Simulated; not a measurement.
# Molecular dynamics of Li₃In₄O₈, charge -1

input.yaml

```yaml
accuracy: low
crystal:
  lattice:
    - [4.42178, 0.0, 0.0]
    - [0.0, 4.42178, 0.0]
    - [0.0, 0.0, 9.44148]
  atoms:
    - { symbol: Li, position: [0.44718592, 0.01957454, 0.21333185] }
    - { symbol: In, position: [-0.0066457, -0.03465246, 0.00212673] }
    - { symbol: In, position: [-0.0435165, 0.4998325, 0.27591501] }
    - { symbol: O, position: [-0.02085938, -0.01332034, 0.21680374] }
    - { symbol: O, position: [0.52724559, -0.04467472, 0.00515345] }
    - { symbol: O, position: [-0.03131871, 0.45133808, 0.03676201] }
    - { symbol: O, position: [0.02561197, -0.05530742, 0.78582028] }
    - { symbol: Li, position: [0.4409736, 0.50520041, 0.0125559] }
    - { symbol: Li, position: [0.05902145, 0.50416631, 0.71960744] }
    - { symbol: In, position: [0.46679646, 0.55444805, 0.48237916] }
    - { symbol: In, position: [0.59079687, -0.0087434, 0.73675904] }
    - { symbol: O, position: [0.50371594, 0.48672948, 0.70494139] }
    - { symbol: O, position: [-0.00077602, 0.50102879, 0.50845245] }
    - { symbol: O, position: [0.51437185, 0.06498815, 0.52461915] }
    - { symbol: O, position: [0.45159043, 0.5185491, 0.26132884] }
total_charge: -1
basis:
  ecutwfc: 420.0
kpoints:
  mp_grid: { grid: [2, 2, 1] }
hamiltonian:
  xc: pbesol
scf:
  occupations: { method: fermi_dirac, width: 0.05 }
  lower_state_search: "off"
md:
  timestep: 1
  n_steps: 400
  ensemble: nve
  temperature: 1170.0
  initial_velocities: maxwell_boltzmann
  seed: 758567
```

Run as:

```bash
$ dft run input.yaml --threads 1 --pin off --max-ram 3072MiB --backend cpu --events-out ev --progress --plain --runs-dir out
```

It goes on from the last frame of an earlier run, with new velocities.

Output, in part (step lines):

```
md step     0: t =     0.00 fs  T =  1170.0 K  F+E_penalty+E_count = -27191.73535648 eV  E_kin = 2.117279 eV  conserved = -27189.61807770 eV  (13 SCF iters)
md step     1: t =     1.00 fs  T =  1163.5 K  F+E_penalty+E_count = -27191.72365509 eV  E_kin = 2.105533 eV  conserved = -27189.61812182 eV  (9 SCF iters)
md step     2: t =     2.00 fs  T =  1158.5 K  F+E_penalty+E_count = -27191.71464832 eV  E_kin = 2.096475 eV  conserved = -27189.61817347 eV  (9 SCF iters)
md step     3: t =     3.00 fs  T =  1154.6 K  F+E_penalty+E_count = -27191.70756412 eV  E_kin = 2.089339 eV  conserved = -27189.61822510 eV  (9 SCF iters)
md step     4: t =     4.00 fs  T =  1151.3 K  F+E_penalty+E_count = -27191.70162962 eV  E_kin = 2.083360 eV  conserved = -27189.61826924 eV  (9 SCF iters)
md step     5: t =     5.00 fs  T =  1148.2 K  F+E_penalty+E_count = -27191.69618298 eV  E_kin = 2.077884 eV  conserved = -27189.61829895 eV  (4 SCF iters)
md step     6: t =     6.00 fs  T =  1145.2 K  F+E_penalty+E_count = -27191.69076367 eV  E_kin = 2.072452 eV  conserved = -27189.61831127 eV  (3 SCF iters)
md step     7: t =     7.00 fs  T =  1142.1 K  F+E_penalty+E_count = -27191.68516308 eV  E_kin = 2.066855 eV  conserved = -27189.61830768 eV  (4 SCF iters)
[... lines left out ...]
md step   399: t =   399.00 fs  T =  1271.6 K  F+E_penalty+E_count = -27191.91951127 eV  E_kin = 2.301117 eV  conserved = -27189.61839464 eV  (4 SCF iters)
md step   400: t =   400.00 fs  T =  1260.5 K  F+E_penalty+E_count = -27191.89948282 eV  E_kin = 2.281124 eV  conserved = -27189.61835920 eV  (9 SCF iters)
```

The steps, from the saved trajectory:

```json
{"time (fs)": "0.0", "T (K)": "1170", "potential energy less start (eV)": "0.000", "conserved less start (meV/atom)": "0.00"}
{"time (fs)": "13.0", "T (K)": "1126", "potential energy less start (eV)": "0.079", "conserved less start (meV/atom)": "-0.01"}
{"time (fs)": "26.0", "T (K)": "950", "potential energy less start (eV)": "0.398", "conserved less start (meV/atom)": "0.00"}
{"time (fs)": "39.0", "T (K)": "956", "potential energy less start (eV)": "0.386", "conserved less start (meV/atom)": "0.00"}
{"time (fs)": "52.0", "T (K)": "1050", "potential energy less start (eV)": "0.218", "conserved less start (meV/atom)": "0.03"}
{"time (fs)": "65.0", "T (K)": "1247", "potential energy less start (eV)": "-0.140", "conserved less start (meV/atom)": "-0.01"}
{"time (fs)": "78.0", "T (K)": "1342", "potential energy less start (eV)": "-0.312", "conserved less start (meV/atom)": "-0.05"}
{"time (fs)": "91.0", "T (K)": "1091", "potential energy less start (eV)": "0.143", "conserved less start (meV/atom)": "0.03"}
{"time (fs)": "104.0", "T (K)": "1379", "potential energy less start (eV)": "-0.379", "conserved less start (meV/atom)": "-0.04"}
{"time (fs)": "117.0", "T (K)": "1404", "potential energy less start (eV)": "-0.424", "conserved less start (meV/atom)": "-0.01"}
{"time (fs)": "130.0", "T (K)": "1408", "potential energy less start (eV)": "-0.431", "conserved less start (meV/atom)": "-0.01"}
{"time (fs)": "143.0", "T (K)": "1478", "potential energy less start (eV)": "-0.559", "conserved less start (meV/atom)": "-0.02"}
{"time (fs)": "156.0", "T (K)": "1176", "potential energy less start (eV)": "-0.011", "conserved less start (meV/atom)": "0.02"}
{"time (fs)": "169.0", "T (K)": "1285", "potential energy less start (eV)": "-0.208", "conserved less start (meV/atom)": "-0.01"}
{"time (fs)": "182.0", "T (K)": "1467", "potential energy less start (eV)": "-0.538", "conserved less start (meV/atom)": "-0.06"}
{"time (fs)": "195.0", "T (K)": "1016", "potential energy less start (eV)": "0.280", "conserved less start (meV/atom)": "0.06"}
{"time (fs)": "208.0", "T (K)": "1269", "potential energy less start (eV)": "-0.179", "conserved less start (meV/atom)": "-0.03"}
{"time (fs)": "221.0", "T (K)": "1050", "potential energy less start (eV)": "0.218", "conserved less start (meV/atom)": "0.01"}
{"time (fs)": "234.0", "T (K)": "1132", "potential energy less start (eV)": "0.069", "conserved less start (meV/atom)": "-0.03"}
{"time (fs)": "247.0", "T (K)": "1188", "potential energy less start (eV)": "-0.032", "conserved less start (meV/atom)": "0.00"}
{"time (fs)": "260.0", "T (K)": "1152", "potential energy less start (eV)": "0.032", "conserved less start (meV/atom)": "-0.01"}
{"time (fs)": "273.0", "T (K)": "982", "potential energy less start (eV)": "0.341", "conserved less start (meV/atom)": "-0.03"}
{"time (fs)": "286.0", "T (K)": "692", "potential energy less start (eV)": "0.866", "conserved less start (meV/atom)": "0.06"}
{"time (fs)": "299.0", "T (K)": "1197", "potential energy less start (eV)": "-0.049", "conserved less start (meV/atom)": "-0.03"}
{"time (fs)": "312.0", "T (K)": "1359", "potential energy less start (eV)": "-0.342", "conserved less start (meV/atom)": "-0.04"}
{"time (fs)": "325.0", "T (K)": "958", "potential energy less start (eV)": "0.385", "conserved less start (meV/atom)": "0.04"}
{"time (fs)": "338.0", "T (K)": "1128", "potential energy less start (eV)": "0.076", "conserved less start (meV/atom)": "0.01"}
{"time (fs)": "351.0", "T (K)": "1459", "potential energy less start (eV)": "-0.523", "conserved less start (meV/atom)": "-0.03"}
{"time (fs)": "364.0", "T (K)": "1196", "potential energy less start (eV)": "-0.048", "conserved less start (meV/atom)": "-0.01"}
{"time (fs)": "377.0", "T (K)": "1260", "potential energy less start (eV)": "-0.163", "conserved less start (meV/atom)": "-0.04"}
{"time (fs)": "390.0", "T (K)": "1327", "potential energy less start (eV)": "-0.284", "conserved less start (meV/atom)": "0.02"}
```

The run went to its last step. The conserved energy stayed within 0.088 meV per atom of its start (net change -0.019 meV per atom), so the integration is sound. A run of 0.4 ps of so small a system gives no equilibrium averages. Limits of this set-up: coarse k mesh, low accuracy level, charged cell in a uniform background, uncorrected.

Mean squared displacements from the first frame to the last, about the centre of mass: Li 0.16 Å², In 0.14 Å², O 0.13 Å².

Last frame:

```xyz
15
Lattice="4.4218 0.0000 0.0000 0.0000 4.4218 0.0000 0.0000 0.0000 9.4415" Properties=species:S:1:pos:R:3
Li 2.208 -0.109 1.926
In 0.158 0.181 -0.224
In -0.131 2.173 2.534
O 0.175 -0.098 1.916
O 2.449 0.059 -0.026
O 0.129 2.182 0.134
O -0.039 -0.047 7.097
Li 2.263 2.133 0.251
Li 0.047 1.760 6.769
In 2.184 2.266 4.790
In 2.186 -0.110 7.140
O 2.093 2.160 7.075
O -0.101 2.078 4.674
O 2.037 0.102 4.704
O 2.242 2.052 2.409
```

Run time: 10 min on 1 thread of Arm Neoverse V2, with other jobs on the host, peak memory 0.48 GiB.
